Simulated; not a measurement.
# TiAl3: symmetry broken, then relaxed

The task, for TiAl3: disturb the structure and relax it again and break the symmetry and see whether a relaxation comes back.

Program: an electronic-structure code. Level of theory: DFT r2SCAN, scalar-relativistic, plane waves, PAW. These are calculated values, not measurements.

2 further runs of the same task are left out: 2 set aside as unsound or not needed.

### 1 Starting point

Symmetry: Pmm2, No. 25, orthorhombic system. The conventional cell has a = 2.785 Å, b = 4.675 Å, c = 4.902 Å, α = 90.00°, β = 90.00°, γ = 90.00°. Around Ti (site symmetry mm2) lie 2 Ti at 2.78 Å and 10 Al at 2.82 to 2.85 Å. Al (site symmetry mm2) has 8 Al at 2.78 to 2.85 Å and 4 Ti at 2.82 Å in its first shell of neighbours. Al (site symmetry mm2) is surrounded by 8 Al at 2.78 to 2.84 Å and 4 Ti at 2.85 Å. Around Al (site symmetry mm2) lie 10 Al at 2.78 to 2.85 Å and 2 Ti at 2.83 Å.

Structure file:

```
CELL_PARAMETERS angstrom
2.78476 0.00000 0.00000
0.00000 4.67451 0.00000
0.00000 0.00000 9.80453
ATOMIC_POSITIONS crystal
Ti 0.00000 0.50000 0.08188
Ti 0.00000 0.50000 0.58188
Al 0.50000 0.50000 0.33195
Al 0.50000 0.50000 0.83195
Al 0.50000 0.00000 0.16683
Al 0.50000 0.00000 0.66683
Al 0.00000 0.00000 0.41933
Al 0.00000 0.00000 0.91933
```

It goes back to an entry of the Materials Project, which need not be the stable form.

It is built from the cell relaxed beforehand with the same method (15.95 Å³/atom).

### 2 The reference: the undisturbed cell on the scan's mesh

Input file input.yaml:

```yaml
crystal:
  lattice:
    - [2.7847609986, 0.0, 0.0]
    - [0.0, 4.6745084989, 0.0]
    - [0.0, 0.0, 9.8045281466]
  atoms:
    - { symbol: Ti, position: [0.0, 0.5, 0.0818820255] }
    - { symbol: Ti, position: [0.0, 0.5, 0.5818820255] }
    - { symbol: Al, position: [0.5, 0.5, 0.3319507096] }
    - { symbol: Al, position: [0.5, 0.5, 0.8319507096] }
    - { symbol: Al, position: [0.5, 0.0, 0.1668326774] }
    - { symbol: Al, position: [0.5, 0.0, 0.6668326774] }
    - { symbol: Al, position: [0.0, 0.0, 0.4193340875] }
    - { symbol: Al, position: [0.0, 0.0, 0.9193340875] }
basis:
  ecutwfc: 500
kpoints:
  mp_grid: { grid: [12, 8, 4] }
hamiltonian:
  xc: r2scan
scf:
  occupations: { method: gaussian, width: 0.15 }
output:
  forces: true
  stress: true
  eigenvalues: true
```

On the command line:

```console
$ dft run input.yaml --threads 2 --pin off --max-ram 5120MiB --backend cpu --events-out ev --progress --plain --runs-dir out
```

What it wrote, cut to the lines that bear on the results:

```text
Warning: RAYON_NUM_THREADS=2 ignored (pool sized by the plan → 2); use --threads N
[...]
Pseudopotentials: kind: paw
Pseudopotential: Ti, paw, valence charge 12, recommended cutoff 500 eV (meta_gga), Ti.paw
Pseudopotential: Al, paw, valence charge 3, recommended cutoff 500 eV (meta_gga), Al.paw
Functional definition: r2SCAN
[...]
Crystal: 8 atoms, lattice volume = 127.629 Å³
Basis set: ecut = 500 eV, 3249 PW (Γ), exchange–correlation on 96×144×288 points (64 copies of the dense FFT grid, shifted against one another)
Bands: 29, of which v1, the nominal top of the filled ones, is band 21 counted from 1 (20 counted from 0)
Symmetry: 8 space group operations
Space group: Pmm2 (ITA 25), of the structure as read, at distance tolerance 5.0e-5 Å
k-points: 105 of 384 (time reversal used)
[...]
SCF iter   1: F=—  HF=-8253.246409 eV  |F-HF|=—  |Δ(HF+E_count)|=         —  Δρ=1.07e-2  dr2=2.12e-1  dr2_τ=5.14e-2  ethr=1.77e-3  ⟨swp⟩=6.3  Hψ=14880  notcnv=0
[...]
SCF iter   7: F=-8253.322594 eV  HF=-8253.322595 eV  |F-HF|=2.76e-8  |Δ(HF+E_count)|=   7.41e-8  Δρ=4.01e-6  dr2=3.30e-8  dr2_τ=1.16e-9  ethr=2.38e-10  ⟨swp⟩=9.2  Hψ=12817  notcnv=0
[...]
SCF converged after 7 iterations
Free energy (F): -8253.322594 eV
[...]
E sigma→0 (E₀):  -8253.294357 eV
Entropy (-TS):   -0.056475 eV (-7.059 meV/atom)
Fermi energy:    9.605985 eV
[...]
--- Forces (eV/Å), atoms counted from 1 ---
  atom   1  Ti     0.00000000     0.00000000    -0.01729808
  atom   2  Ti     0.00000000     0.00000000    -0.01729808
  atom   3  Al     0.00000000     0.00000000     0.01366477
  atom   4  Al     0.00000000     0.00000000     0.01366477
  atom   5  Al     0.00000000     0.00000000    -0.00497635
  atom   6  Al     0.00000000     0.00000000    -0.00497635
  atom   7  Al    -0.00000000     0.00000000     0.00857640
  atom   8  Al    -0.00000000     0.00000000     0.00857640
[...]
--- Stress (GPa, compression-positive) ---
       -0.031617       0.000000       0.000000
        0.000000      -0.126435       0.000000
        0.000000       0.000000       0.231128
  P = ⅓ Tr σ = 0.0244 GPa (0.244 kbar)
--- Band table (eV; the first three rows and the last of 105) ---
[...]
```

It took 35 s on 2 threads of Arm Neoverse V2, shared host; peak memory 0.8 GiB.

The cell is repeated 2 times, 8 atoms in all. Reference values: F = -8253.3226 eV; pressure 0.02 GPa; largest force 0.017 eV/Å; gap on the mesh none (metal).

### 3 Breaking the symmetry

All atoms moved at random, sigma 0.25 Å a component, cell strained at random, sigma 0.1. Displacements in the unstrained cell, with the mean shift removed:

```
atom  ux (Å)  uy (Å)  uz (Å)
 Ti1   0.080  -0.089  -0.166
 Ti2  -0.053  -0.338   0.065
 Al3   0.395  -0.029   0.096
 Al4  -0.294   0.125   0.142
 Al5   0.223  -0.205   0.005
 Al6  -0.117   0.051  -0.113
 Al7  -0.294   0.229   0.076
 Al8   0.060   0.257  -0.105
```

Strain (xx, yy, zz, yz, xz, xy; engineering shear): (0.0768, -0.0069, 0.0033, 0.1170, -0.2301, 0.0463).

### 4 Single point of the disturbed structure

Input file input.yaml:

```yaml
crystal:
  lattice:
    - [2.9985409918, 0.0644805483, -0.3203671654]
    - [0.1082372496, 4.6421085216, 0.2733953451]
    - [-1.127942, 0.5734319142, 9.8371207285]
  atoms:
    - { symbol: Ti, position: [0.0286670512, 0.4809489463, 0.0649131911] }
    - { symbol: Ti, position: [-0.0188812733, 0.4277266943, 0.5884852393] }
    - { symbol: Al, position: [0.6418064792, 0.4937495672, 0.341779824] }
    - { symbol: Al, position: [0.3944204413, 0.526669611, 0.8463837359] }
    - { symbol: Al, position: [0.5802344701, -0.0439424158, 0.1673895871] }
    - { symbol: Al, position: [0.4579572225, 0.0109754183, 0.6553380685] }
    - { symbol: Al, position: [-0.105710294, 0.0489912492, 0.4271239544] }
    - { symbol: Al, position: [0.0215059031, 0.0548809296, 0.9085853996] }
basis:
  ecutwfc: 500
kpoints:
  mp_grid: { grid: [12, 8, 4] }
hamiltonian:
  xc: r2scan
scf:
  occupations: { method: gaussian, width: 0.15 }
output:
  forces: true
  stress: true
  eigenvalues: true
  write_density: true
  write_potential: true
  elf: true
  volumetric_format: npy
```

On the command line:

```console
$ dft run input.yaml --threads 2 --pin off --max-ram 5120MiB --backend cpu --events-out ev --progress --plain --runs-dir out
```

What it wrote, cut to the lines that bear on the results:

```text
Warning: RAYON_NUM_THREADS=2 ignored (pool sized by the plan → 2); use --threads N
[...]
[... 4 set-up lines as earlier in the session ...]
[...]
Crystal: 8 atoms, lattice volume = 134.672 Å³
Basis set: ecut = 500 eV, 3425 PW (Γ), exchange–correlation on 96×144×300 points (64 copies of the dense FFT grid, shifted against one another)
Bands: 29, of which v1, the nominal top of the filled ones, is band 21 counted from 1 (20 counted from 0)
Symmetry: 1 space group operations
Space group: P1 (ITA 1), of the structure as read, at distance tolerance 5.1e-5 Å
k-points: 196 of 384 (time reversal used)
[...]
SCF converged after 9 iterations
Free energy (F): -8249.436479 eV
[...]
E sigma→0 (E₀):  -8249.409094 eV
Entropy (-TS):   -0.054769 eV (-6.846 meV/atom)
Fermi energy:    9.042219 eV
[...]
--- Forces (eV/Å), atoms counted from 1 ---
  atom   1  Ti     0.19542361     0.49421160     2.13239934
  atom   2  Ti    -1.16838018     3.54848692     1.55483533
  atom   3  Al    -1.96134804     3.55898371    -3.03188629
  atom   4  Al     0.52665188     0.90711596    -1.21716886
  atom   5  Al     0.04524018     0.48478790    -0.70146062
  atom   6  Al     1.55136836    -3.32853297     1.15978254
  atom   7  Al     0.85111970    -4.65098213     0.28403871
  atom   8  Al    -0.04006380    -1.01404610    -0.18055861
[...]
--- Stress (GPa, compression-positive) ---
        0.908857      -6.305283      10.060038
       -6.305283       9.410470      -3.049617
       10.060037      -3.049617      10.103520
  P = ⅓ Tr σ = 6.8076 GPa (68.076 kbar)
--- Band table (eV; the first three rows and the last of 196) ---
[...]
```

Run time: 1.7 min. Hardware: 2 threads of Arm Neoverse V2, shared host; peak memory 1.1 GiB.

Density in a lattice plane of the grid's cell (edges 4.65 and 9.92 Å, at 0.022 of the third edge), which holds Ti and Al.

Ten even steps from '0' (0.06 e/Å³) to '9' (9.80 e/Å³):
```
000000000000
000000000000
000000000000
000000000000
000000000000
000000000000
000023200000
000069710000
000026400000
000000000000
000000000000
000000000000
000000000000
000000000000
000000000000
000000000000
000000000000
000016730000
000017950000
000001210000
```
Columns run along the first of these edges and rows up along the second, over one cell in 12 and 20 even steps from the bottom left corner. Atoms in the plane (fractional): Ti at (0.48, 0.06), Ti at (0.43, 0.59), Al at (0.05, 0.91).

ELF in the same plane.

Ten even steps from ' ' (0.04) to '@' (0.80):
```
    ==%%**--::..--##%%==
  ..  %%@@%%##**##%%@@--
....--##%%%%####****##**
######********++++====++
**##**==--==++**++----==
**##++..  ....--====--++
####--..**%%##....--==**
%%%%====**  ++**  ::==##
@@@@**::****##==  ::++%%
++####==..::..  ..++##**
    ==%%%%**++++**####::
    --@@@@%%##******##==
**==++######**++====++**
**++======++**++------++
++++==----==++++========
****==::..  ..::==++++**
####==  ..--==....==**##
####==  **##++%%....++##
%%##++..**++  ##--..++##
##%%##==..**##++..::**##
```
Columns run along the first of these edges and rows up along the second, over one cell in 12 and 20 even steps from the bottom left corner. Atoms in the plane (fractional): Ti at (0.48, 0.06), Ti at (0.43, 0.59), Al at (0.05, 0.91).

Both are smooth fields of the valence electrons: close to the nuclei they are not physical.

Outside the cores ELF peaks at 0.92 on the Al–Al line, 1.1 Å from Al; 0.85 beside Al, off the lines to its neighbours, 1.1 Å from Al; 0.84 between the atoms, 1.3 Å from Al.

[end of part 1 of 2]
